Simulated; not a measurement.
# CdTe: stress in a strained cell

CdTe is deformed so: equal xx and yy strain of -1 %. What stress and forces result, by LAPW, PAW and all-electron datasets made for the crystal?

Method: DFT PBE, scalar-relativistic.

## Step 1: The structure to begin with

Symmetry: Cmcm, No. 63, orthorhombic system. Conventional cell: a = 6.131 Å, b = 6.189 Å, c = 6.091 Å, α = 90.00°, β = 90.00°, γ = 90.00°. Cd (site symmetry m2m) is surrounded by 6 Te at 3.03 to 3.16 Å. Te (site symmetry m2m) is surrounded by 6 Cd at 3.03 to 3.16 Å.

Structure file:

```xyz
4
Lattice="3.0653 -3.0946 0.0000 3.0653 3.0946 0.0000 0.0000 0.0000 6.0907" Properties=species:S:1:pos:R:3 pbc="T T T"
Cd    3.0653    1.3800    4.5680
Cd    3.0653   -1.3800    1.5227
Te    3.0653   -1.6472    4.5680
Te    3.0653    1.6472    1.5227
```

Atoms are numbered in the order of the input: Cd1, Cd2, Te3, Te4.

## Step 2: The deformed structure

Space group Cmcm before, Cmcm after.

## Step 3: Full-potential LAPW

Contents of input.yaml:

```yaml
crystal:
  lattice:
    - [3.03463809, -3.06366291, 0.0]
    - [3.03463809, 3.06366291, 0.0]
    - [0.0, 0.0, 6.090652]
  atoms:
    - { symbol: Cd, position: [0.27703, 0.72297, 0.75] }
    - { symbol: Cd, position: [0.72297, 0.27703, 0.25] }
    - { symbol: Te, position: [0.766137, 0.233863, 0.75] }
    - { symbol: Te, position: [0.233863, 0.766137, 0.25] }
kpoints:
  mp_grid: { grid: [9, 9, 6] }
  band_path:
    path:
      - [0.0, 0.0, 0.0]
      - [-0.5, 0.5, 0.0]
      - [-0.4952854913, 0.5047145087, 0.0]
      - [0.4952854913, 0.4952854913, 0.0]
      - [0.0, 0.0, 0.0]
      - [0.0, 0.0, 0.5]
      - [0.4952854913, 0.4952854913, 0.5]
      - [-0.4952854913, 0.5047145087, 0.5]
      - [-0.5, 0.5, 0.5]
    npoints: 5
scf:
  occupations: { method: fermi_dirac, width: 0.05 }
hamiltonian:
  xc: pbe
  pseudopotentials: { kind: all_electron, lapw: { basis_error: 0.001 } }
output:
  forces: true
  stress: true
  eigenvalues: true
```

Run with:

```console
$ dft run input.yaml --threads 1 --pin off --max-ram 4096MiB --backend cpu --events-out ev --progress --plain --runs-dir out
```

The program printed (excerpt; [...] marks lines left out):

```text
LAPW: plane waves up to 7.496 Å⁻¹, error target 1.0e-3 eV per atom; small_component_spin mean_spin; Cd in spheres of 1.517 Å, 20 of its electrons in bands, Dirac shells []; Te in spheres of 1.480 Å, 24 of its electrons in bands, Dirac shells []
[...]
Pseudopotentials: kind: all_electron
Pseudopotential: Cd, LAPW, valence charge 20, Koelling and Harmon's equation, gaussian nucleus
Pseudopotential: Te, LAPW, valence charge 24, Koelling and Harmon's equation, gaussian nucleus
Functional definition: PBE
[...]
Crystal: 4 atoms, lattice volume = 113.251 Å³
Basis set: ecut = 214.10718339211078 eV, 807 PW (Γ), exchange–correlation at level 2
Bands: 53, of which v1, the nominal top of the filled ones, is band 44 counted from 1 (43 counted from 0)
Symmetry: 8 space group operations
Space group: Cmcm (ITA 63), of the structure as read, at distance tolerance 4.8e-5 Å
k-points: 100 of 486
[...]
SCF iter   1: F=—  HF=-674241.260915 eV  |F-HF|=—  |Δ(HF+E_count)|=         —  Δρ=2.13e-2  dr2=1.19e0  ethr=1.36e-3  ⟨swp⟩=2.0  Hψ=33529  notcnv=0
[...]
SCF iter   7: F=-674240.743620 eV  HF=-674240.743619 eV  |F-HF|=6.10e-8  |Δ(HF+E_count)|=   2.03e-6  Δρ=6.61e-6  dr2=3.09e-8  ethr=7.23e-10  ⟨swp⟩=3.0  Hψ=16255  notcnv=0
[...]
NSCF: frozen V_eff on 41 k-points
SCF converged after 7 iterations
Free energy (F): -674240.743620 eV
[...]
E sigma→0 (E₀):  -674240.735459 eV
Entropy (-TS):   -0.016322 eV (-4.080 meV/atom)
Fermi energy:    11.751973 eV
[...]
--- Forces (eV/Å), atoms counted from 1 ---
  atom   1  Cd    -0.00000000     0.06317728    -0.00000000
  atom   2  Cd     0.00000000    -0.06317728     0.00000000
  atom   3  Te    -0.00000000     0.01489773     0.00000000
  atom   4  Te     0.00000000    -0.01489773    -0.00000000
[...]
--- Stress (GPa, compression-positive) ---
        0.794769      -0.000000      -0.000000
       -0.000000       0.657425       0.000000
       -0.000000       0.000000       0.629995
  P = ⅓ Tr σ = 0.6941 GPa (6.941 kbar)
--- Band table (eV; the first three rows and the last of 100) ---
[...]
```

Wall time 53 s (1 thread of Intel Xeon 6975P-C (Granite Rapids), shared host); peak memory 0.94 GiB.

Result: pressure 0.69 GPa; no gap; largest force 0.063 eV/Å.

## Step 4: Frozen-core PAW

Contents of input.yaml:

```yaml
crystal:
  lattice:
    - [3.03463809, -3.06366291, 0.0]
    - [3.03463809, 3.06366291, 0.0]
    - [0.0, 0.0, 6.090652]
  atoms:
    - { symbol: Cd, position: [0.27703, 0.72297, 0.75] }
    - { symbol: Cd, position: [0.72297, 0.27703, 0.25] }
    - { symbol: Te, position: [0.766137, 0.233863, 0.75] }
    - { symbol: Te, position: [0.233863, 0.766137, 0.25] }
kpoints:
  mp_grid: { grid: [9, 9, 6] }
scf:
  occupations: { method: fermi_dirac, width: 0.05 }
hamiltonian:
  xc: pbe
  pseudopotentials: { kind: paw }
output:
  forces: true
  stress: true
  eigenvalues: true
  efg: { contact_densities: true }
```

Run with:

```console
$ dft run input.yaml --threads 1 --pin off --max-ram 4096MiB --backend cpu --events-out ev --progress --plain --runs-dir out
```

The program printed (excerpt; [...] marks lines left out):

```text
Cd, Te: output.efg is read without spin–orbit coupling, which moves field gradients at and beside such atoms by some per cent and up to a factor of two; PAW files take it under magnetization.noncollinear and magnetization.spin_orbit
[...]
Pseudopotentials: kind: paw
Pseudopotential: Cd, paw, valence charge 20, recommended cutoff 420 eV (normal)
Pseudopotential: Te, paw, valence charge 16, recommended cutoff 420 eV (normal)
[... 1 set-up line as earlier in the session ...]
[...]
Crystal: 4 atoms, lattice volume = 113.251 Å³
Basis set: ecut = 420 eV, 2197 PW (Γ), exchange–correlation on 60×60×90 points (8 copies of the dense FFT grid, shifted against one another)
Bands: 44, of which v1, the nominal top of the filled ones, is band 36 counted from 1 (35 counted from 0)
[... 2 set-up lines as earlier in the session ...]
k-points: 100 of 486
[...]
--- Stress (GPa, compression-positive) ---
        0.784442      -0.000000      -0.000000
       -0.000000       0.647157       0.000000
       -0.000000       0.000000       0.618955
  P = ⅓ Tr σ = 0.6835 GPa (6.835 kbar)
--- PAW observables at the nuclei: V_zz in 10²¹ V/m², potentials from the cell's mean, atoms counted from 1 ---
  atom   1  Cd V_zz =    -0.321640   η = 0.3173   by run symmetry: allowed
            electrostatic potential = -7707.052103 V   contact ρ = 1035917.927349 e/Å³
  atom   2  Cd V_zz =    -0.321640   η = 0.3173   by run symmetry: allowed
            electrostatic potential = -7707.052103 V   contact ρ = 1035917.927349 e/Å³
  atom   3  Te V_zz =    +1.552982   η = 0.9765   by run symmetry: allowed
            electrostatic potential = -8649.217613 V   contact ρ = 1468736.640966 e/Å³
  atom   4  Te V_zz =    +1.552982   η = 0.9765   by run symmetry: allowed
            electrostatic potential = -8649.217613 V   contact ρ = 1468736.640966 e/Å³
--- Band table (eV; the first three rows and the last of 100) ---
[...]
```

Wall time 12 s (1 thread of Intel Xeon 6975P-C (Granite Rapids), shared host); peak memory 0.66 GiB.

Read from it: pressure 0.68 GPa; no gap; largest force 0.063 eV/Å; Vzz Cd1 -0.32 (η = 0.32), Te3 1.55 (η = 0.98) (10²¹ V/m²).

## Step 5: All-electron PAW on datasets made for the crystal

input.yaml: that of step 4 with these lines changed.

```diff
@@ -16,3 +16,3 @@
   xc: pbe
-  pseudopotentials: { kind: paw }
+  pseudopotentials: { kind: all_electron, datasets: crystal }
 output:
```

Run with:

```console
$ dft run input.yaml --threads 1 --pin off --max-ram 4096MiB --backend cpu --events-out ev --progress --plain --runs-dir out
```

The program printed (excerpt; [...] marks lines left out):

```text
[...]
Cd, Te: output.efg is read without spin–orbit coupling, which moves field gradients at and beside such atoms by some per cent and up to a factor of two; PAW files take it under magnetization.noncollinear and magnetization.spin_orbit
[...]
[... 1 set-up line as earlier in the session ...]
Pseudopotential: Cd, paw, valence charge 12, recommended cutoff 240 eV (normal), Koelling and Harmon's equation, gaussian nucleus
Pseudopotential: Te, paw, valence charge 16, recommended cutoff 240 eV (normal), Koelling and Harmon's equation, gaussian nucleus
[... 1 set-up line as earlier in the session ...]
[...]
Crystal: 4 atoms, lattice volume = 113.251 Å³
Basis set: ecut = 240 eV, 983 PW (Γ), exchange–correlation on 48×48×64 points (8 copies of the dense FFT grid, shifted against one another)
Bands: 22, of which v1, the nominal top of the filled ones, is band 18 counted from 1 (17 counted from 0)
[...]
--- PAW observables at the nuclei: V_zz in 10²¹ V/m², potentials from the cell's mean, atoms counted from 1 ---
  atom   1  Cd V_zz =    -0.326124   η = 0.3068   by run symmetry: allowed
            electrostatic potential = -7706.983688 V   contact ρ = 1035898.402970 e/Å³
  atom   2  Cd V_zz =    -0.326124   η = 0.3068   by run symmetry: allowed
            electrostatic potential = -7706.983688 V   contact ρ = 1035898.402970 e/Å³
  atom   3  Te V_zz =    +1.534242   η = 0.9872   by run symmetry: allowed
            electrostatic potential = -8649.202277 V   contact ρ = 1468577.859712 e/Å³
  atom   4  Te V_zz =    +1.534242   η = 0.9872   by run symmetry: allowed
            electrostatic potential = -8649.202277 V   contact ρ = 1468577.859712 e/Å³
--- Band table (eV; the first three rows and the last of 100) ---
  k-point 0: bands = ["0.1619", "1.0029", "3.4465", "3.4673", "3.4835", "3.5083", "3.5096", "3.5163", "3.5176", "3.6329", "3.6360", "4.2893", "7.6864", "9.6835", "9.7222", "10.5144", "11.2549", "11.3640", "11.3665", "12.1336", "16.0458"]
[...]
```

Run time: 15 s. Hardware: 1 thread of Intel Xeon 6975P-C (Granite Rapids), shared host; peak memory 0.84 GiB.

In short: pressure 0.69 GPa; no gap; largest force 0.063 eV/Å; Vzz Cd1 -0.33 (η = 0.31), Te3 1.53 (η = 0.99) (10²¹ V/m²).

## Step 6: Side by side

Stress (GPa, compression positive):

```csv
method,xx,yy,zz,yz,xz,xy
LAPW,0.79,0.66,0.63,0.00,0.00,0.00
PAW,0.78,0.65,0.62,0.00,0.00,0.00
crystal datasets,0.79,0.66,0.63,0.00,0.00,0.00
```

Forces (eV/Å):

```csv
atom,LAPW x,LAPW y,LAPW z,PAW x,PAW y,PAW z,crystal datasets x,crystal datasets y,crystal datasets z
Cd1,0.000,0.063,0.000,0.000,0.063,0.000,0.000,0.063,0.000
Cd2,0.000,-0.063,0.000,0.000,-0.063,0.000,0.000,-0.063,0.000
Te3,0.000,0.015,0.000,0.000,0.015,0.000,0.000,0.015,0.000
Te4,0.000,-0.015,0.000,0.000,-0.015,0.000,0.000,-0.015,0.000
```

| method | pressure (GPa) | largest force (eV/Å) | Vzz Cd1 (10²¹ V/m²) | Vzz Te3 (10²¹ V/m²) | SCF cycles, all passes |
| --- | --- | --- | --- | --- | --- |
| LAPW | 0.69 | 0.063 | – | – | 7 |
| PAW | 0.68 | 0.063 | -0.32 | 1.55 | 6 |
| crystal datasets | 0.69 | 0.063 | -0.33 | 1.53 | 9 |

## Step 7: Outcome

| quantity | value |
| --- | --- |
| pressure | LAPW 0.69, PAW 0.68, crystal datasets 0.69 GPa |
| largest shear or deviatoric stress (LAPW) | 0.10 GPa |

**Reading.** The largest part of the stress beyond the pressure is 0.10 GPa in size, in the xx component; the atoms are carried along and not relaxed. No run of the undeformed cell stands beside it, so the pressure holds what the given cell had before the change. PAW: stress within 0.01 GPa of LAPW, forces within 1 meV/Å. Crystal datasets: stress within 0.01 GPa of LAPW, forces within 1 meV/Å. Spin-orbit coupling is left out, though the cell holds Te; in elements this heavy it can shift bands and gaps by tenths of an eV.
